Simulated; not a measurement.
# BeBi2C2: what a guessed cell relaxes into, part 3 of 3

Aim: relax a trial structure of BeBi2C2 and see where it ends.

DFT PBE, scalar-relativistic, plane waves, PAW.

### Step 4. Full relaxation

The end of the coarse run is made exact in the group found at a tolerance of 0.06 Å and reduced to its primitive cell.

input.yaml

```yaml
crystal:
  lattice:
    - [5.0281832843, 0.0, 0.0]
    - [-2.5140916421, 4.3545344591, 0.0]
    - [0.0, 0.0, 4.6066449466]
  atoms:
    - { symbol: Be, position: [0.0, 0.0, 0.0] }
    - { symbol: Bi, position: [0.3333333333, 0.6666666667, 0.1764685429] }
    - { symbol: Bi, position: [0.6666666667, 0.3333333333, 0.8235314571] }
    - { symbol: C, position: [0.0, 0.0, 0.6374456796] }
    - { symbol: C, position: [0.0, 0.0, 0.3625543204] }
basis:
  ecutwfc: 420
kpoints:
  mp_grid: { grid: [12, 12, 8] }
hamiltonian:
  xc: pbe
scf:
  occupations: { method: gaussian, width: 0.1 }
output:
  forces: true
  stress: true
  eigenvalues: true
relax:
  adjacent_minimum: "off"
  f_tol: 0.01
  max_steps: 80
  cell: { stress_tol: 0.05 }
```

The run is started by

```
> dft run input.yaml --threads 1 --pin off --max-ram 2560MiB --backend cpu --events-out ev --progress --plain --runs-dir out
```

The program printed:

```text
Warning: RAYON_NUM_THREADS=1 ignored (pool sized by the plan → 1); use --threads N
Engine: dft, aarch64-unknown-linux-gnu
Pseudopotentials: kind: paw
Pseudopotential: Be, paw, valence charge 2, recommended cutoff 420 eV (normal), Be.paw
Pseudopotential: Bi, paw, valence charge 15, recommended cutoff 420 eV (normal), Bi.paw
Pseudopotential: C, paw, valence charge 4, recommended cutoff 420 eV (normal), C.paw
Functional definition: PBE
  parameter kappa = 0.804
  parameter beta = 0.06672455060314922
  exchange = pbe_x(kappa = kappa, mu = beta*pi^2/3)
  correlation = pbe_c(beta = beta)
Crystal: 5 atoms, lattice volume = 100.864 Å³
Basis set: ecut = 420 eV, 2013 PW (Γ), exchange–correlation on 72×72×64 points (8 copies of the dense FFT grid, shifted against one another)
Bands: 25, of which v1, the nominal top of the filled ones, is band 20 counted from 1 (19 counted from 0)
Symmetry: 12 space group operations
Space group: P-3m1 (ITA 164), of the structure as read, at distance tolerance 4.7e-5 Å
k-points: 131 of 1152
Non-local potential: Be, projectors of the file, l = 0: 2, l = 1: 2, l = 2: 1
Non-local potential: Bi, projectors of the file, l = 0: 2, l = 1: 2, l = 2: 2, l = 3: 2
Non-local potential: C, projectors of the file, l = 0: 2, l = 1: 2, l = 2: 1
PAW form: soft (Blöchl's): semilocal exchange-correlation on the pseudo side does not see the compensation charge
PAW one-centre angular grid: Be, 110 points (default); XC on 64 Gauss nodes
PAW one-centre angular grid: Bi, 590 points (default); XC on 64 Gauss nodes
PAW one-centre angular grid: C, 110 points (default); XC on 64 Gauss nodes
Initial density: superposition of atomic densities (neutral atoms: chi_scale 0, normalization atom), corrected by the library's trained network
Initial wavefunctions: pseudopotential atomic-orbital guess
Functional: x = pbe(κ = 0.804, μ = 0.2195149727645171), c = pbe(β = 0.06672455060314922)
SCF iter   1: F=—  HF=-25384.432834 eV  |F-HF|=—  |Δ(HF+E_count)|=         —  Δρ=4.38e-3  dr2=3.44e-2  ethr=1.77e-3  ⟨swp⟩=6.8  Hψ=16098  notcnv=0
preconditioner: auto → Kerker (q_TF=auto, 2.339 Å⁻¹)  [metal: Δε(μ)=0.027 eV  Ē_g=16.889 eV  σ=0.100 eV  W_gap=0.15  n_scr=20 (ndim 8)  ℏωp=23.4 eV  f_vac=0.000  D(μ)=1.75/eV (n_scr^D=8)]
SCF iter   2: F=—  HF=-25384.425529 eV  |F-HF|=—  |Δ(HF+E_count)|=   7.30e-3  Δρ=2.18e-3  dr2=9.86e-3  ethr=8.60e-5  ⟨swp⟩=2.0  Hψ=4852  notcnv=0
SCF iter   3: F=—  HF=-25384.424031 eV  |F-HF|=—  |Δ(HF+E_count)|=   1.50e-3  Δρ=5.76e-4  dr2=4.50e-4  ethr=2.47e-5  ⟨swp⟩=2.0  Hψ=4081  notcnv=0  defer=1
SCF iter   4: F=—  HF=-25384.424015 eV  |F-HF|=—  |Δ(HF+E_count)|=   1.60e-5  Δρ=1.86e-4  dr2=5.71e-5  ethr=1.13e-6  ⟨swp⟩=2.4  Hψ=4876  notcnv=0  defer=1
SCF iter   5: F=—  HF=-25384.424089 eV  |F-HF|=—  |Δ(HF+E_count)|=   7.37e-5  Δρ=5.98e-5  dr2=7.78e-6  ethr=1.43e-7  ⟨swp⟩=2.1  Hψ=4127  notcnv=0  defer=1
SCF iter   6: F=—  HF=-25384.424091 eV  |F-HF|=—  |Δ(HF+E_count)|=   2.08e-6  Δρ=1.92e-5  dr2=7.22e-7  ethr=1.94e-8  ⟨swp⟩=2.0  Hψ=4365  notcnv=0  defer=2
SCF iter   7: F=-25384.424091 eV  HF=-25384.424091 eV  |F-HF|=1.44e-9  |Δ(HF+E_count)|=   1.57e-7  Δρ=4.23e-6  dr2=2.80e-8  ethr=2.50e-10  ⟨swp⟩=9.5  Hψ=16999  notcnv=0
SCF 1 converged in 7 iterations: F = -25384.424091 eV  dr2 = 2.80e-8
relax step   1: F+E_penalty+E_count = -25384.42409138 eV  Δ(F+E_penalty+E_count) = +0.000e0 eV  max|allowed force component| = 1.280e-1 eV/Å  Δτ_max = 0.0000 Å  P = +0.063 GPa  Ω = 100.864 Å³  (7 SCF iters, dr2 threshold 1.00e-7 eV, accepted)
Crystal: 5 atoms, lattice volume = 100.910 Å³
Initial density: handed on by an earlier stage of this run
Initial wavefunctions: those handed on with the density
iter 1 solved again at ethr=1.89e-7 eV; its pass at ethr=3.10e-3 eV (dr2=7.56e-5 eV) is discarded
SCF iter   1: F=—  HF=-25384.424122 eV  |F-HF|=—  |Δ(HF+E_count)|=         —  Δρ=2.99e-4  dr2=8.55e-5  ethr=1.89e-7  ⟨swp⟩=3.2  Hψ=18612  notcnv=0
preconditioner: auto → Kerker (q_TF=auto, 2.338 Å⁻¹)  [metal: Δε(μ)=0.038 eV  Ē_g=16.916 eV  σ=0.100 eV  W_gap=0.21  n_scr=20 (ndim 8)  ℏωp=23.4 eV  f_vac=0.000  D(μ)=1.75/eV (n_scr^D=8)]
SCF iter   2: F=—  HF=-25384.424188 eV  |F-HF|=—  |Δ(HF+E_count)|=   6.61e-5  Δρ=1.66e-4  dr2=2.78e-5  ethr=1.89e-7  ⟨swp⟩=2.0  Hψ=3574  notcnv=0
SCF iter   3: F=—  HF=-25384.424180 eV  |F-HF|=—  |Δ(HF+E_count)|=   7.92e-6  Δρ=2.81e-5  dr2=1.58e-6  ethr=6.95e-8  ⟨swp⟩=2.0  Hψ=4067  notcnv=0
SCF iter   4: F=-25384.424180 eV  HF=-25384.424180 eV  |F-HF|=4.49e-8  |Δ(HF+E_count)|=   1.68e-7  Δρ=1.09e-5  dr2=1.76e-7  ethr=1.25e-9  ⟨swp⟩=6.3  Hψ=14808  notcnv=0
SCF 2 converged in 4 iterations: F = -25384.424180 eV  dr2 = 1.76e-7
relax step   2: F+E_penalty+E_count = -25384.42418025 eV  Δ(F+E_penalty+E_count) = -8.887e-5 eV  max|allowed force component| = 6.233e-2 eV/Å  Δτ_max = 0.0086 Å  P = +0.122 GPa  Ω = 100.910 Å³  energy of the carried Pulay correction = -3.485e-5 eV  (4 SCF iters, dr2 threshold 5.00e-7 eV, accepted)
Crystal: 5 atoms, lattice volume = 100.987 Å³
iter 1 solved again at ethr=1.10e-7 eV; its pass at ethr=3.10e-3 eV (dr2=4.39e-5 eV) is discarded
SCF iter   1: F=—  HF=-25384.424322 eV  |F-HF|=—  |Δ(HF+E_count)|=         —  Δρ=2.03e-4  dr2=4.21e-5  ethr=1.10e-7  ⟨swp⟩=3.1  Hψ=18183  notcnv=0
preconditioner: auto → Kerker (q_TF=auto, 2.338 Å⁻¹)  [metal: Δε(μ)=0.032 eV  Ē_g=16.910 eV  σ=0.100 eV  W_gap=0.18  n_scr=20 (ndim 8)  ℏωp=23.4 eV  f_vac=0.000  D(μ)=1.76/eV (n_scr^D=8)]
SCF iter   2: F=—  HF=-25384.424396 eV  |F-HF|=—  |Δ(HF+E_count)|=   7.41e-5  Δρ=1.15e-4  dr2=1.46e-5  ethr=1.05e-7  ⟨swp⟩=1.0  Hψ=3277  notcnv=0
SCF iter   3: F=—  HF=-25384.424392 eV  |F-HF|=—  |Δ(HF+E_count)|=   4.28e-6  Δρ=1.57e-5  dr2=4.63e-7  ethr=3.64e-8  ⟨swp⟩=2.0  Hψ=4119  notcnv=0
SCF iter   4: F=-25384.424391 eV  HF=-25384.424391 eV  |F-HF|=4.78e-9  |Δ(HF+E_count)|=   9.32e-8  Δρ=5.54e-6  dr2=3.57e-8  ethr=6.07e-10  ⟨swp⟩=6.2  Hψ=14553  notcnv=0
SCF 3 converged in 4 iterations: F = -25384.424391 eV  dr2 = 3.57e-8
relax step   3: F+E_penalty+E_count = -25384.42439150 eV  Δ(F+E_penalty+E_count) = -2.112e-4 eV  max|allowed force component| = 8.376e-3 eV/Å  Δτ_max = 0.0051 Å  P = +0.016 GPa  Ω = 100.987 Å³  energy of the carried Pulay correction = -9.449e-5 eV  (4 SCF iters, dr2 threshold 2.43e-7 eV, accepted)
Crystal: 5 atoms, lattice volume = 100.990 Å³
iter 1 solved again at ethr=4.07e-9 eV; its pass at ethr=3.10e-3 eV (dr2=1.63e-6 eV) is discarded
SCF iter   1: F=—  HF=-25384.424316 eV  |F-HF|=—  |Δ(HF+E_count)|=         —  Δρ=4.03e-5  dr2=1.54e-6  ethr=4.07e-9  ⟨swp⟩=3.3  Hψ=18805  notcnv=0
preconditioner: auto → Kerker (q_TF=auto, 2.338 Å⁻¹)  [metal: Δε(μ)=0.031 eV  Ē_g=16.911 eV  σ=0.100 eV  W_gap=0.18  n_scr=20 (ndim 8)  ℏωp=23.4 eV  f_vac=0.000  D(μ)=1.76/eV (n_scr^D=8)]
SCF iter   2: F=—  HF=-25384.424397 eV  |F-HF|=—  |Δ(HF+E_count)|=   8.15e-5  Δρ=2.44e-5  dr2=5.98e-7  ethr=3.85e-9  ⟨swp⟩=2.0  Hψ=3560  notcnv=0
SCF iter   3: F=—  HF=-25384.424397 eV  |F-HF|=—  |Δ(HF+E_count)|=   1.63e-7  Δρ=3.42e-6  dr2=1.73e-8  ethr=1.50e-9  ⟨swp⟩=2.0  Hψ=4161  notcnv=0
SCF iter   4: F=-25384.424397 eV  HF=-25384.424397 eV  |F-HF|=7.06e-10  |Δ(HF+E_count)|=  4.80e-10  Δρ=1.45e-6  dr2=3.39e-9  ethr=1.63e-11  ⟨swp⟩=5.1  Hψ=12625  notcnv=0
SCF 4 converged in 4 iterations: F = -25384.424397 eV  dr2 = 3.39e-9
relax step   4: F+E_penalty+E_count = -25384.42439699 eV  Δ(F+E_penalty+E_count) = -5.492e-6 eV  max|allowed force component| = 2.099e-3 eV/Å  Δτ_max = 0.0005 Å  P = +0.000 GPa  Ω = 100.990 Å³  energy of the carried Pulay correction = -9.623e-5 eV  (4 SCF iters, dr2 threshold 6.52e-9 eV, accepted)
Initial wavefunctions: pseudopotential atomic-orbital guess (no wavefunctions were taken with the density)
iter 1 solved again at ethr=1.75e-6 eV; its pass at ethr=3.10e-3 eV (dr2=7.01e-4 eV) is discarded
SCF iter   1: F=—  HF=-25384.424410 eV  |F-HF|=—  |Δ(HF+E_count)|=         —  Δρ=3.29e-5  dr2=3.81e-8  ethr=1.75e-6  ⟨swp⟩=3.0  Hψ=23958  notcnv=0
eigensolver tolerance schedule: the retry pair's looser diagonalisation over-reported the residual by 18389.38 of it (diagonalisation noise at an unbounded share of the residual, at the tolerance the schedule requests for it); recorded, not acted on — ethr = c·dr2/N_el stays at c = 1.0e-1
SCF iter   2: F=—  HF=-25384.424489 eV  |F-HF|=—  |Δ(HF+E_count)|=   7.90e-5  Δρ=1.68e-5  dr2=1.19e-8  ethr=9.53e-11  ⟨swp⟩=4.0  Hψ=9338  notcnv=0
SCF iter   3: F=—  HF=-25384.424492 eV  |F-HF|=—  |Δ(HF+E_count)|=   3.33e-6  Δρ=7.89e-6  dr2=3.21e-9  ethr=2.98e-11  ⟨swp⟩=2.3  Hψ=4487  notcnv=0
SCF iter   4: F=—  HF=-25384.424493 eV  |F-HF|=—  |Δ(HF+E_count)|=   9.38e-7  Δρ=3.38e-7  dr2=2.21e-10  ethr=8.02e-12  ⟨swp⟩=2.0  Hψ=4380  notcnv=0
SCF iter   5: F=-25384.424493 eV  HF=-25384.424493 eV  |F-HF|=1.82e-11  |Δ(HF+E_count)|=  2.44e-10  Δρ=1.03e-7  dr2=2.39e-11  ethr=1.00e-12  ⟨swp⟩=6.0  Hψ=15014  notcnv=0
SCF 5 converged in 5 iterations: F = -25384.424493 eV  dr2 = 2.39e-11
relax step   5: F+E_penalty+E_count = -25384.42449293 eV  Δ(F+E_penalty+E_count) = -9.594e-5 eV  max|allowed force component| = 1.996e-3 eV/Å  Δτ_max = 0.0000 Å  P = +0.001 GPa  Ω = 100.990 Å³  stress off target by 3.84e-3 GPa  SCF on the basis re-selected at this cell (its energy is not comparable with the rows above)  (5 SCF iters)
basis re-selected at this cell: Δ(F+E_penalty+E_count) = -9.594e-5 eV, ΔP = +0.001 GPa vs the last step (what re-selecting the basis moved, of the pressure what is left beyond the Pulay correction that the steps carried, after the strain that the cell walked since its last selection, with what the two solves' SCF thresholds leave and, on support functions, any second-order correction that the steps lacked; it is no measure of the basis error at this ecutwfc). This SCF's stress stands 3.84e-3 GPa from its target on what of the cell is left free (relax.cell.stress_tol is 5.00e-2 GPa) and its largest allowed force component is 2.00e-3 eV/Å (relax.f_tol is 1.00e-2 eV/Å): within both
SCF converged after 5 iterations
Free energy (F): -25384.424493 eV
Harris-Foulkes:  -25384.424493 eV  (|F-HF|=1.82e-11)
Internal energy: -25384.415694 eV  (E = F + TS)
E sigma→0 (E₀):  -25384.420094 eV
Entropy (-TS):   -0.008799 eV (-1.760 meV/atom)
Fermi energy:    7.983579 eV
--- Per-component energies (eV) ---
  E_band       = -243.582768
  E_kinetic    = 795.664615
  E_local      = -3380.858630  (includes V_loc(G=0)·N_el)
  E_nonlocal   = 1181.306494
  E_hartree    = 1084.959106
  E_xc         = -415.184651
  E_vxc        = -423.682385  (∫ρ·V_xc dr)
  E_paw        = -21583.483489  (= ΣΔE_a)
  E_vpaw       = -585.930125  (= ΣTr[D̂ρ^β])
  E_aug_tail   = -0.000871  (compensation charges beyond the density's cutoff)
  E_ewald      = -3066.818267
  E_smearing   = -0.008799  (= −TS)
  E_closure    = 0.000000  (closes the sum)
  Σ components = -25384.424493   (vs F -25384.424493, Δ=0.00e0)
--- Forces (eV/Å), atoms counted from 1 ---
  atom   1  Be    -0.00000000     0.00000000     0.00000000
  atom   2  Bi     0.00000000     0.00000000    -0.00011611
  atom   3  Bi     0.00000000     0.00000000     0.00011611
  atom   4  C     -0.00000000    -0.00000000     0.00199626
  atom   5  C      0.00000000     0.00000000    -0.00199626
  max |Σ_I F_I| component: 1.85e-17 eV/Å
--- Stress (GPa, compression-positive) ---
        0.000281      -0.000000       0.000000
        0.000000       0.000281      -0.000000
        0.000000      -0.000000       0.003837
  P = ⅓ Tr σ = 0.0015 GPa (0.015 kbar)
--- Band table (eV; the first three rows and the last of 131) ---
  k-point 0: bands = ["-14.5739", "-14.5739", "-14.5348", "-14.5348", "-14.4940", "-14.4619", "-14.4619", "-14.4424", "-14.3941", "-14.3941", "-6.1378", "-3.3098", "-0.9765", "1.6888", "3.5520", "4.1637", "4.1637", "6.4562", "6.4562", "7.5103", "9.9847", "10.0305", "10.0305", "11.5741", "11.5741"]
  k-point 1: bands = ["-14.5746", "-14.5746", "-14.5363", "-14.5363", "-14.4926", "-14.4601", "-14.4601", "-14.4420", "-14.3941", "-14.3941", "-6.1050", "-3.3629", "-0.9693", "1.6920", "3.5981", "4.2372", "4.2372", "6.5155", "6.5155", "7.3549", "9.3908", "9.3908", "9.8304", "12.0408", "12.0408"]
  k-point 2: bands = ["-14.5763", "-14.5763", "-14.5398", "-14.5398", "-14.4890", "-14.4557", "-14.4557", "-14.4413", "-14.3943", "-14.3943", "-6.0204", "-3.4961", "-0.9496", "1.6992", "3.6987", "4.4408", "4.4408", "6.6651", "6.6651", "7.1279", "8.4462", "8.4462", "9.2480", "11.9933", "11.9933"]
  k-point 130: bands = ["-14.5792", "-14.5077", "-14.5077", "-14.4993", "-14.4976", "-14.4976", "-14.4840", "-14.4387", "-14.4387", "-14.4061", "-5.7439", "-2.2464", "-2.2464", "0.1608", "3.5080", "3.7174", "3.7174", "7.0740", "7.0740", "7.3965", "9.1821", "9.1821", "10.3090", "13.0980", "13.0980"]
--- Relaxed structure (4 steps of the walk, 4 accepted, 1 SCFs on fresh bases) ---
  F+E_penalty+E_count = -25384.42449293 eV   max|allowed force component| = 1.996e-3 eV/Å   (the final SCF, on the basis selected at the relaxed cell)
  cell:  # Å, volume = 100.9895 Å³
    - [5.026620510136602, -2.8858587013860225e-11, 9.014905096318093e-33]
    - [-2.513310255043309, 4.353181056976621, 9.785613333696856e-33]
    - [8.259139466152804e-33, 1.5120578407264364e-32, 4.615232575937413]
  atoms:
    - { symbol: Be, position: [-3.396966908397274e-35, -2.6444746812891317e-35, 4.7071227978432124e-21] }
    - { symbol: Bi, position: [0.3333333333333333, 0.6666666666666667, 0.17582503909414715] }
    - { symbol: Bi, position: [0.6666666666666669, 0.33333333333333337, 0.8241749609058527] }
    - { symbol: C, position: [-3.0720782420817366e-35, -4.867399827125177e-35, 0.6370732211791704] }
    - { symbol: C, position: [-1.6092650182567257e-35, 2.9255077047787056e-36, 0.36292677882082963] }
```

It took 89 s on 1 thread of Arm Neoverse V1, shared host; peak memory 0.54 GiB.

Relaxation path:

| step | E - E(step 1) (eV/cell) | largest force component (eV/Å) | pressure (GPa) | volume (Å³) |
| --- | --- | --- | --- | --- |
| 1 | 0.0000 | 0.1280 | 0.06 | 100.86 |
| 2 | -0.0001 | 0.0623 | 0.12 | 100.91 |
| 3 | -0.0003 | 0.0084 | 0.02 | 100.99 |
| 4 | -0.0003 | 0.0021 | 0.00 | 100.99 |
| 5 | -0.0004 | 0.0020 | 0.00 | 100.99 |

Step 1 is the start. Step 5 repeats the geometry before it on a plane-wave basis chosen anew for that cell, so its energy need not be comparable with the rows above.

|  | before | after | change |
| --- | --- | --- | --- |
| a (Å) | 5.028 | 5.027 | 0.0 % |
| b (Å) | 5.028 | 5.027 | 0.0 % |
| c (Å) | 4.607 | 4.615 | +0.2 % |
| volume (Å³/atom) | 20.17 | 20.20 | +0.1 % |
| shortest distance (Å) | 1.266 | 1.265 | -0.1 % |
| space group (0.01 Å) | P-3m1 | P-3m1 | same |

Forces and stress were held to the start's 12 operations: a distortion of lower symmetry was not tested.

### Step 5. The same system, input altered

input.yaml

```yaml
crystal:
  lattice:
    - [5.0266205101, 0.0, 0.0]
    - [-2.513310255, 4.353181057, 0.0]
    - [0.0, 0.0, 4.6152325759]
  atoms:
    - { symbol: Be, position: [0.0, 0.0, 0.0] }
    - { symbol: Bi, position: [0.3333333333, 0.6666666667, 0.1758250391] }
    - { symbol: Bi, position: [0.6666666667, 0.3333333333, 0.8241749609] }
    - { symbol: C, position: [0.0, 0.0, 0.6370732212] }
    - { symbol: C, position: [0.0, 0.0, 0.3629267788] }
basis:
  ecutwfc: 420
kpoints:
  mp_grid: { grid: [12, 12, 8] }
hamiltonian:
  xc: pbe
scf:
  occupations: { method: gaussian, width: 1.0 }
  max_iter: 60
output:
  forces: true
  eigenvalues: true
  stress: true
```

The run is started by

```
> dft run input.yaml --threads 1 --pin off --max-ram 2560MiB --backend cpu --events-out ev --progress --plain --runs-dir out
```

The program printed, cut to the lines that bear on the results:

```text
Warning: RAYON_NUM_THREADS=1 ignored (pool sized by the plan → 1); use --threads N
band count auto-derived: 28 (N_el = 40.0; filled up to band 20; 25 by the electrons, moments and atoms)
[...]
[... 3 set-up lines as earlier in the session ...]
[...]
  atom   2  Bi    -0.00000000    -0.00000000     0.02561569
  atom   3  Bi     0.00000000     0.00000000    -0.02561569
  atom   4  C     -0.00000000    -0.00000000     0.44680867
  atom   5  C     -0.00000000     0.00000000    -0.44680867
[...]
--- Stress (GPa, compression-positive) ---
        0.593250       0.000000       0.000000
        0.000000       0.593250      -0.000000
        0.000000      -0.000000       0.073659
  P = ⅓ Tr σ = 0.4201 GPa (4.201 kbar)
--- Band table (eV; the first three rows and the last of 131) ---
[...]
```

Wall time 19 s (1 thread of Arm Neoverse V1, shared host); peak memory 0.53 GiB.

### Step 6. Can this result be trusted?

The program finished normally. That alone doesn't make the input a sound one.

In the input, scf.occupations.width is 1.0. A smearing of this width stands for electrons at many thousands of kelvin; it empties bonding states and fills antibonding ones.

To undo it: set scf.occupations.width to 0.1.

| run | ending | energy change | pressure (GPa) | gap (eV) | force (eV/Å) | cycles | time |
| --- | --- | --- | --- | --- | --- | --- | --- |
| step 4 | converged | 0 | 0.0 | 0.00 | 0.00 | - | 89 s |
| altered | converged | +4.3 meV/atom (σ→0) | 0.4 | 0.00 | 0.45 | 7 | 19 s |

Changing the smearing moves the energy by +4.3 meV/atom (σ→0 values), and the pressure goes from 0.0 to 0.4 GPa and the largest force goes from 0.00 to 0.45 eV/Å.

### Step 7. Summary of results

What follows sums up all 3 parts. Changes of volume or cell count from the first structure of part 1.

| quantity | value |
| --- | --- |
| symmetry at the end (tolerance 0.05 Å) | space group P-3m1 (No. 164) |
| conventional cell | a = 5.027 Å, b = 5.027 Å, c = 4.615 Å, α = 90.00°, β = 90.00°, γ = 120.00° |
| volume | 20.20 Å³/atom |
| energy over the elements | +0.67 eV/atom |
| gap on the mesh | none (metal) |

In words: The space group P-3m1 (No. 164) is kept, and the volume per atom grows by 1.7 % from the first guess. With a positive formation energy it can't be a ground state. No finished test with a distortion of lower symmetry is shown, so the end may be a saddle point. The runs treat Bi without spin-orbit coupling. Where forces pass 15 eV/Å atoms stand far too close, the PAW spheres overlap strongly and those numbers are rough.
